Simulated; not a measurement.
# InCH3 on Ti (100), part 3 of 4

This session takes Ti and sets out to find the bulk's equilibrium cell, prepare the clean (100) slab, then compare the adsorption sites of InCH3.

DFT PBE+D3(BJ), scalar-relativistic, plane waves, PAW. Earlier steps stand in the parts before.

## (7) InCH3 put at a top (Ti) site

Contents of input.yaml:

```yaml
crystal:
  lattice:
    - [5.7729299511, 0.0, 0.0]
    - [0.0, 9.1481646311, 0.0]
    - [0.0, 0.0, 27.3924546572]
  atoms:
    - { symbol: Ti, position: [0.5, 0.375, 0.310304429] }
    - { symbol: Ti, position: [0.5, 0.875, 0.310304429] }
    - { symbol: Ti, position: [0.0, 0.375, 0.310304429] }
    - { symbol: Ti, position: [0.0, 0.875, 0.310304429] }
    - { symbol: Ti, position: [0.75, 0.125, 0.3407234138] }
    - { symbol: Ti, position: [0.75, 0.625, 0.3407234138] }
    - { symbol: Ti, position: [0.25, 0.125, 0.3407234138] }
    - { symbol: Ti, position: [0.25, 0.625, 0.3407234138] }
    - { symbol: Ti, position: [0.75, 0.375, 0.4015613837] }
    - { symbol: Ti, position: [0.75, 0.875, 0.4015613837] }
    - { symbol: Ti, position: [0.25, 0.375, 0.4015613837] }
    - { symbol: Ti, position: [0.25, 0.875, 0.4015613837] }
    - { symbol: Ti, position: [0.0, 0.125, 0.4319010946] }
    - { symbol: Ti, position: [0.0, 0.625, 0.4319010946] }
    - { symbol: Ti, position: [0.5, 0.125, 0.4319010946] }
    - { symbol: Ti, position: [0.5, 0.625, 0.4319010946] }
    - { symbol: Ti, position: [0.0, 0.375, 0.4905243479] }
    - { symbol: Ti, position: [0.0, 0.875, 0.4905243479] }
    - { symbol: Ti, position: [0.5, 0.375, 0.4905243479] }
    - { symbol: Ti, position: [0.5, 0.875, 0.4905243479] }
    - { symbol: Ti, position: [0.25, 0.125, 0.5203002594] }
    - { symbol: Ti, position: [0.25, 0.625, 0.5203002594] }
    - { symbol: Ti, position: [0.75, 0.125, 0.5203002594] }
    - { symbol: Ti, position: [0.75, 0.625, 0.5203002594] }
    - { symbol: In, position: [0.75, 0.625, 0.6305495977] }
    - { symbol: C, position: [0.75, 0.625, 0.7108636852] }
    - { symbol: H, position: [0.8681159378, 0.540765889, 0.7239950385] }
    - { symbol: H, position: [0.806541626, 0.7316678289, 0.7239950385] }
    - { symbol: H, position: [0.5753424362, 0.6025662821, 0.7239950385] }
basis:
  ecutwfc: 420
kpoints:
  mp_grid: { grid: [5, 3, 1] }
hamiltonian:
  xc: pbe
  dispersion: d3bj
scf:
  occupations: { method: gaussian, width: 0.1 }
output:
  forces: true
  eigenvalues: true
relax:
  adjacent_minimum: "off"
  f_tol: 0.03
  max_steps: 70
  constraints: [{ sites: [0, 1, 2, 3, 4, 5, 6, 7, 8, 9, 10, 11] }]
efield:
  axis: 3
  dipole_correction: true
  ramp_width: 0.04
```

Command:

```
$ dft run input.yaml --threads 4 --pin off --max-ram 12288MiB --backend cpu --events-out ev --progress --plain --runs-dir out
```

What it wrote:

```text
Warning: RAYON_NUM_THREADS=4 ignored (pool sized by the plan → 4); use --threads N
Engine: dft, aarch64-unknown-linux-gnu
Pseudopotentials: kind: paw
Pseudopotential: Ti, paw, valence charge 12, recommended cutoff 420 eV (normal), Ti.paw
Pseudopotential: In, paw, valence charge 13, recommended cutoff 420 eV (normal), In.paw
Pseudopotential: C, paw, valence charge 4, recommended cutoff 420 eV (normal), C.paw
Pseudopotential: H, paw, valence charge 1, recommended cutoff 420 eV (normal), H.paw
Functional definition: PBE
  parameter kappa = 0.804
  parameter beta = 0.06672455060314922
  exchange = pbe_x(kappa = kappa, mu = beta*pi^2/3)
  correlation = pbe_c(beta = beta)
Crystal: 29 atoms, lattice volume = 1446.642 Å³
Basis set: ecut = 420 eV, 28263 PW (Γ), exchange–correlation on 80×128×384 points (8 copies of the dense FFT grid, shifted against one another)
Bands: 185, of which v1, the nominal top of the filled ones, is band 154 counted from 1 (153 counted from 0)
Symmetry: 1 space group operations
Space group: P1 (ITA 1), of the structure as read, at distance tolerance 1.1e-4 Å
k-points: 8 of 15 (time reversal used)
Non-local potential: Ti, projectors of the file, l = 0: 3, l = 1: 2, l = 2: 3, l = 3: 1
Non-local potential: In, projectors of the file, l = 0: 2, l = 1: 2, l = 2: 2, l = 3: 2
Non-local potential: C, projectors of the file, l = 0: 2, l = 1: 2, l = 2: 1
Non-local potential: H, projectors of the file, l = 0: 2, l = 1: 1
PAW form: soft (Blöchl's): semilocal exchange-correlation on the pseudo side does not see the compensation charge
PAW one-centre angular grid: Ti, 590 points (default); XC on 64 Gauss nodes
PAW one-centre angular grid: In, 590 points (default); XC on 64 Gauss nodes
PAW one-centre angular grid: C, 110 points (default); XC on 64 Gauss nodes
PAW one-centre angular grid: H, 110 points (default); XC on 64 Gauss nodes
Initial density: superposition of atomic densities (neutral atoms: chi_scale 0, normalization atom), corrected by the library's trained network
Initial wavefunctions: pseudopotential atomic-orbital guess
Functional: x = pbe(κ = 0.804, μ = 0.2195149727645171), c = pbe(β = 0.06672455060314922)
SCF iter   1: F=—  HF=-65886.212619 eV  |F-HF|=—  |Δ(HF+E_count)|=         —  Δρ=6.60e-3  dr2=1.99e0  ethr=1.77e-3  p=0.075 e·Å  D=9.34e-3 V/Å  ΔV_dip=-0.26 eV  dr2_dipole=1.43e-1  V_vac-E_F(+/−)=3.53/3.79 eV  ⟨swp⟩=9.0  Hψ=7033  notcnv=0
efield: sawtooth ramp at fractional position 0.9971 (placed from the atoms, in the widest stretch of the axis that holds none; the zero of the levels goes with the place), width 0.0400; the density the first Hamiltonian is built on has a dipole p = 0.075 e·Å; the dipole correction subtracts the counter field D = 9.34e-3 V/Å, which shifts the + side's vacuum level by -0.26 eV against the − side's; the planar-averaged density in the ramp window peaks in size at 5.8e-5 e/Å³
preconditioner: auto → LDOS  [metal: Δε(μ)=0.030 eV  Ē_g=3.765 eV  σ=0.100 eV  W_gap=0.17  n_scr=218 (ndim 8)  ℏωp=10.5 eV  f_vac=0.601  D(μ)=38.94/eV (n_scr^D=244)  β→1.0]
SCF iter   2: F=—  HF=-65886.192177 eV  |F-HF|=—  |Δ(HF+E_count)|=   2.04e-2  Δρ=3.76e-3  dr2=5.45e-1  ethr=6.46e-4  p=0.079 e·Å  D=9.92e-3 V/Å  ΔV_dip=-0.27 eV  dr2_dipole=4.64e-5  V_vac-E_F(+/−)=3.55/3.82 eV  ⟨swp⟩=2.6  Hψ=2323  notcnv=0  defer=66
SCF iter   3: F=—  HF=-65886.166344 eV  |F-HF|=—  |Δ(HF+E_count)|=   2.58e-2  Δρ=1.07e-3  dr2=3.20e-2  ethr=1.77e-4  p=0.072 e·Å  D=9.05e-3 V/Å  ΔV_dip=-0.25 eV  dr2_dipole=3.44e-4  V_vac-E_F(+/−)=3.57/3.82 eV  ⟨swp⟩=2.0  Hψ=2360  notcnv=0  defer=33
SCF iter   4: F=—  HF=-65886.164522 eV  |F-HF|=—  |Δ(HF+E_count)|=   1.82e-3  Δρ=3.96e-4  dr2=3.23e-3  ethr=1.04e-5  p=0.078 e·Å  D=9.75e-3 V/Å  ΔV_dip=-0.27 eV  dr2_dipole=2.05e-5  V_vac-E_F(+/−)=3.55/3.81 eV  ⟨swp⟩=2.8  Hψ=1897  notcnv=0  defer=33
SCF iter   5: F=—  HF=-65886.164699 eV  |F-HF|=—  |Δ(HF+E_count)|=   1.77e-4  Δρ=1.18e-4  dr2=4.61e-4  ethr=1.05e-6  p=0.074 e·Å  D=9.21e-3 V/Å  ΔV_dip=-0.25 eV  dr2_dipole=8.24e-6  V_vac-E_F(+/−)=3.55/3.81 eV  ⟨swp⟩=3.0  Hψ=1960  notcnv=0  defer=36
SCF iter   6: F=—  HF=-65886.164999 eV  |F-HF|=—  |Δ(HF+E_count)|=   3.00e-4  Δρ=5.68e-5  dr2=8.97e-5  ethr=1.50e-7  p=0.070 e·Å  D=8.74e-3 V/Å  ΔV_dip=-0.24 eV  dr2_dipole=1.36e-7  V_vac-E_F(+/−)=3.56/3.80 eV  ⟨swp⟩=2.2  Hψ=1981  notcnv=0  defer=43
SCF iter   7: F=-65886.165020 eV  HF=-65886.165027 eV  |F-HF|=6.96e-6  |Δ(HF+E_count)|=   2.76e-5  Δρ=1.83e-5  dr2=1.74e-5  ethr=7.31e-9  p=0.068 e·Å  D=8.55e-3 V/Å  ΔV_dip=-0.23 eV  dr2_dipole=6.66e-7  V_vac-E_F(+/−)=3.56/3.79 eV  ⟨swp⟩=18.4  Hψ=6828  notcnv=0
SCF 1 converged in 7 iterations: F = -65886.165020 eV  dr2 = 1.74e-5
relax step   1: F+E_penalty+E_count = -65886.16502011 eV  Δ(F+E_penalty+E_count) = +0.000e0 eV  max|allowed force component| = 1.342e0 eV/Å  Δτ_max = 0.0000 Å  (7 SCF iters, dr2 threshold 2.25e-5 eV, accepted)
[... 12 lines left out ...]
relax step   2: F+E_penalty+E_count = -65886.33359612 eV  Δ(F+E_penalty+E_count) = -1.686e-1 eV  max|allowed force component| = 1.091e0 eV/Å  Δτ_max = 0.1958 Å  (6 SCF iters, dr2 threshold 1.00e-4 eV, accepted)
[... 11 lines left out ...]
relax step   3: F+E_penalty+E_count = -65886.49936598 eV  Δ(F+E_penalty+E_count) = -1.658e-1 eV  max|allowed force component| = 1.564e-1 eV/Å  Δτ_max = 0.1949 Å  (7 SCF iters, dr2 threshold 7.44e-5 eV, accepted)
[... 12 lines left out ...]
relax step   4: F+E_penalty+E_count = -65886.55966109 eV  Δ(F+E_penalty+E_count) = -6.030e-2 eV  max|allowed force component| = 8.539e-2 eV/Å  Δτ_max = 0.1956 Å  (8 SCF iters, dr2 threshold 1.53e-6 eV, accepted)
[... 12 lines left out ...]
relax step   5: F+E_penalty+E_count = -65886.57556321 eV  Δ(F+E_penalty+E_count) = -1.590e-2 eV  max|allowed force component| = 5.230e-2 eV/Å  Δτ_max = 0.1151 Å  (9 SCF iters, accepted)
[... 11 lines left out ...]
relax step   6: F+E_penalty+E_count = -65886.57779656 eV  Δ(F+E_penalty+E_count) = -2.233e-3 eV  max|allowed force component| = 1.608e-2 eV/Å  Δτ_max = 0.0359 Å  (8 SCF iters, accepted)
SCF converged after 8 iterations
Free energy (F): -65886.577797 eV
Harris-Foulkes:  -65886.577797 eV  (|F-HF|=5.81e-8)
Internal energy: -65886.389094 eV  (E = F + TS)
E sigma→0 (E₀):  -65886.483445 eV
Entropy (-TS):   -0.188703 eV (-6.507 meV/atom)
Fermi energy:    1.565995 eV
Dipole field:    D = -0.003309 V/Å  (p = -0.026453 e·Å, saw-weighted, corrected)
Work function:   Φ+ = 3.8661 eV   Φ− = 3.7755 eV
Levels:          The Fermi level and band energies are counted from a zero that moves with the ramp; work functions are not
--- Per-component energies (eV) ---
  E_band       = -7340.290829
  E_kinetic    = 6917.662218
  E_local      = -376590.702390  (includes V_loc(G=0)·N_el)
  E_nonlocal   = 608.532951
  E_hartree    = 184629.642663
  E_xc         = -2621.035508
  E_vxc        = -3108.161575  (∫ρ·V_xc dr)
  E_paw        = -29404.470748  (= ΣΔE_a)
  E_vpaw       = -4424.443733  (= ΣTr[D̂ρ^β])
  E_aug_tail   = -0.001189  (compensation charges beyond the density's cutoff)
  E_efield     = 0.000044  (sawtooth field / dipole correction)
  E_vefield    = -2.425631  (∫n·V_field dr)
  E_ewald      = 150584.934904
  E_disp       = -10.952037  (pairwise vdW)
  E_smearing   = -0.188703  (= −TS)
  E_closure    = 0.000000  (closes the sum)
  Σ components = -65886.577797   (vs F -65886.577797, Δ=0.00e0)
--- Forces (eV/Å), atoms counted from 1 ---
  atom   1  Ti    -0.02269674    -0.01797996     0.14972309
  atom   2  Ti    -0.02269213     0.01784138     0.14949364
  atom   3  Ti     0.02271129    -0.01796287     0.14971696
  atom   4  Ti     0.02270647     0.01782899     0.14948833
  atom   5  Ti    -0.00006097    -0.00004951     0.22397302
  atom   6  Ti    -0.00018803    -0.00011741    -0.04367306
  atom   7  Ti     0.00003290     0.00000618     0.14832839
  atom   8  Ti     0.00012335     0.00014720    -0.08665503
  atom   9  Ti    -0.00008407     0.02755977    -0.04297730
  atom  10  Ti    -0.00007169    -0.02750275    -0.04366411
  atom  11  Ti     0.00006407    -0.18360526    -0.36997740
  atom  12  Ti     0.00005870     0.18444678    -0.37071028
  atom  13  Ti    -0.00894507     0.00003066     0.01246946
  atom  14  Ti    -0.00264735     0.00014754    -0.00193028
  atom  15  Ti     0.00888852     0.00003556     0.01265845
  atom  16  Ti     0.00280011     0.00014519    -0.00182130
  atom  17  Ti    -0.00623034     0.00233109    -0.00462296
  atom  18  Ti    -0.00643685    -0.00161206    -0.00597089
  atom  19  Ti     0.00642380     0.00201240    -0.00511714
  atom  20  Ti     0.00662800    -0.00129530    -0.00647162
  atom  21  Ti    -0.00005657     0.00018748     0.00740155
  atom  22  Ti    -0.00005628    -0.00091117    -0.00541782
  atom  23  Ti    -0.00010804     0.00005019    -0.00775444
  atom  24  Ti    -0.00059187     0.00025323    -0.01607850
  atom  25  In     0.00225599     0.00180468     0.00108102
  atom  26  C      0.00057927    -0.00099340     0.01190331
  atom  27  H     -0.00038014    -0.00193300    -0.00078194
  atom  28  H     -0.00043127     0.00012984    -0.00503397
  atom  29  H     -0.00159095    -0.00099869     0.00251677
  max |Σ_I F_I| component: 9.60e-5 eV/Å
--- Band table (eV; the first three rows and the last of 8) ---
  k-point 0: bands = ["-55.3596", "-55.3480", "-55.3469", "-55.3351", "-55.3019", "-55.3018", "-55.2890", "-55.1412", "-55.0945", "-55.0810", "-55.0609", "-55.0490", "-55.0384", "-55.0290", "-55.0264", "-55.0258", "-55.0230", "-55.0174", "-54.9935", "-54.9916", "-54.9856", "-54.9732", "-54.9458", "-54.6497", "-31.8789", "-31.8710", "-31.8404", "-31.8359", "-31.8239", "-31.8139", "-31.8123", "-31.8080", "-31.7993", "-31.7891", "-31.7642", "-31.7494", "-31.7191", "-31.7143", "-31.6806", "-31.6487", "-31.6438", "-31.6349", "-31.6301", "-31.5967", "-31.5676", "-31.5491", "-31.5430", "-31.5423", "-31.5416", "-31.5032", "-31.5030", "-31.4877", "-31.4768", "-31.4512", "-31.4261", "-31.3873", "-31.3734", "-31.3676", "-31.3632", "-31.3533", "-31.3224", "-31.3178", "-31.3115", "-31.3062", "-31.3052", "-31.2693", "-31.2508", "-31.2374", "-31.2315", "-31.2261", "-31.2168", "-31.2061", "-31.2023", "-31.1947", "-31.1846", "-31.1779", "-31.1650", "-31.1630", "-31.1622", "-31.1555", "-31.1487", "-31.1408", "-31.1389", "-31.1332", "-31.1252", "-31.1195", "-31.1109", "-31.1033", "-31.1015", "-31.0837", "-31.0630", "-31.0421", "-31.0078", "-30.8801", "-30.8664", "-30.8154", "-13.0148", "-12.8423", "-12.8407", "-12.7484", "-12.7051", "-10.8836", "-4.2347", "-4.0587", "-4.0346", "-3.5564", "-2.7439", "-2.3433", "-2.3149", "-1.4558", "-1.3899", "-1.3809", "-0.9026", "-0.8810", "-0.8739", "-0.8524", "-0.8288", "-0.7674", "-0.7419", "-0.7338", "-0.7297", "-0.5719", "-0.4083", "-0.3839", "-0.3634", "-0.3394", "-0.1693", "-0.1407", "-0.1353", "-0.1283", "0.1124", "0.4141", "0.4181", "0.5533", "0.5926", "0.6453", "0.6905", "0.7262", "0.7342", "0.7861", "0.8204", "0.8314", "0.8526", "0.8828", "0.8832", "0.8996", "0.9985", "1.1235", "1.1413", "1.3371", "1.5267", "1.5433", "1.6531", "1.6760", "1.7691", "1.8122", "1.8687", "1.8882", "1.9574", "1.9606", "1.9660", "1.9717", "2.0029", "2.0653", "2.0768", "2.1870", "2.2092", "2.2328", "2.2341", "2.2849", "2.3555", "2.3975", "2.4346", "2.4632", "2.4706", "2.5439", "2.5492", "2.5912", "2.6064", "2.6070", "2.6199", "2.6742", "2.7481", "2.8115", "2.8356"]
[... 3 lines left out ...]
--- Relaxed structure (6 steps of the walk, 6 accepted, 0 SCFs on fresh bases) ---
  F+E_penalty+E_count = -65886.57779656 eV   max|allowed force component| = 1.608e-2 eV/Å
  atoms:
    - { symbol: Ti, position: [0.5000000000000001, 0.37500000000000006, 0.31030442900000005] }
    - { symbol: Ti, position: [0.5000000000000001, 0.8750000000000001, 0.31030442900000005] }
    - { symbol: Ti, position: [0.0, 0.37500000000000006, 0.31030442900000005] }
    - { symbol: Ti, position: [0.0, 0.8750000000000001, 0.31030442900000005] }
    - { symbol: Ti, position: [0.7500000000000001, 0.12500000000000003, 0.34072341380000004] }
    - { symbol: Ti, position: [0.7500000000000001, 0.6250000000000001, 0.34072341380000004] }
    - { symbol: Ti, position: [0.25000000000000006, 0.12500000000000003, 0.34072341380000004] }
    - { symbol: Ti, position: [0.25000000000000006, 0.6250000000000001, 0.34072341380000004] }
    - { symbol: Ti, position: [0.7500000000000001, 0.37500000000000006, 0.40156138370000005] }
    - { symbol: Ti, position: [0.7500000000000001, 0.8750000000000001, 0.40156138370000005] }
    - { symbol: Ti, position: [0.25000000000000006, 0.37500000000000006, 0.40156138370000005] }
    - { symbol: Ti, position: [0.25000000000000006, 0.8750000000000001, 0.40156138370000005] }
    - { symbol: Ti, position: [-0.0005427315565605122, 0.125017670825581, 0.43314088773900333] }
    - { symbol: Ti, position: [0.008424803612426575, 0.6250047079830805, 0.42938652589272974] }
    - { symbol: Ti, position: [0.5005444231381563, 0.125017502134417, 0.43314189626197114] }
    - { symbol: Ti, position: [0.4915739477615752, 0.6250050999844637, 0.42938919340295806] }
    - { symbol: Ti, position: [0.0034292524941082294, 0.375799049024953, 0.4914610519256851] }
    - { symbol: Ti, position: [0.0034305744524233215, 0.8742639157653391, 0.4914407157415152] }
    - { symbol: Ti, position: [0.49656237799904357, 0.37580264075238773, 0.4914652762547394] }
    - { symbol: Ti, position: [0.49656188234739834, 0.8742605053872959, 0.4914455639960525] }
    - { symbol: Ti, position: [0.2500112355943562, 0.12502294722592686, 0.5218449177788105] }
    - { symbol: Ti, position: [0.25000909785060993, 0.6250283357714509, 0.5233169041180906] }
    - { symbol: Ti, position: [0.7499967635867714, 0.12504299287573076, 0.5211620234159298] }
    - { symbol: Ti, position: [0.7499800384973354, 0.6250321275312007, 0.5118069511233728] }
    - { symbol: In, position: [0.7491919908223652, 0.6241650846819211, 0.6082912496104239] }
    - { symbol: C, position: [0.7497964503101788, 0.6243442235626341, 0.6883840719379652] }
    - { symbol: H, position: [0.8683057900893453, 0.53977869341475, 0.7019523704607171] }
    - { symbol: H, position: [0.8078925567603051, 0.7313100180902731, 0.7018032872912341] }
    - { symbol: H, position: [0.5747460654559658, 0.6026120757669396, 0.7022007031364648] }
```

Run time: 23 min. Hardware: 4 threads of an Arm CPU, shared host; peak memory 5.3 GiB.

Relaxation path:

| step | energy from step 1 (eV/cell) | largest force component (eV/Å) |
| --- | --- | --- |
| 1 | 0.0000 | 1.3423 |
| 2 | -0.1686 | 1.0908 |
| 3 | -0.3343 | 0.1564 |
| 4 | -0.3946 | 0.0854 |
| 5 | -0.4105 | 0.0523 |
| 6 | -0.4128 | 0.0161 |

Step 1 is the start.

Read from this run: work function 3.87 eV (top face), 3.78 eV (bottom face); dipole along +c -0.026 e·Å per cell.

[end of part 3 of 4]
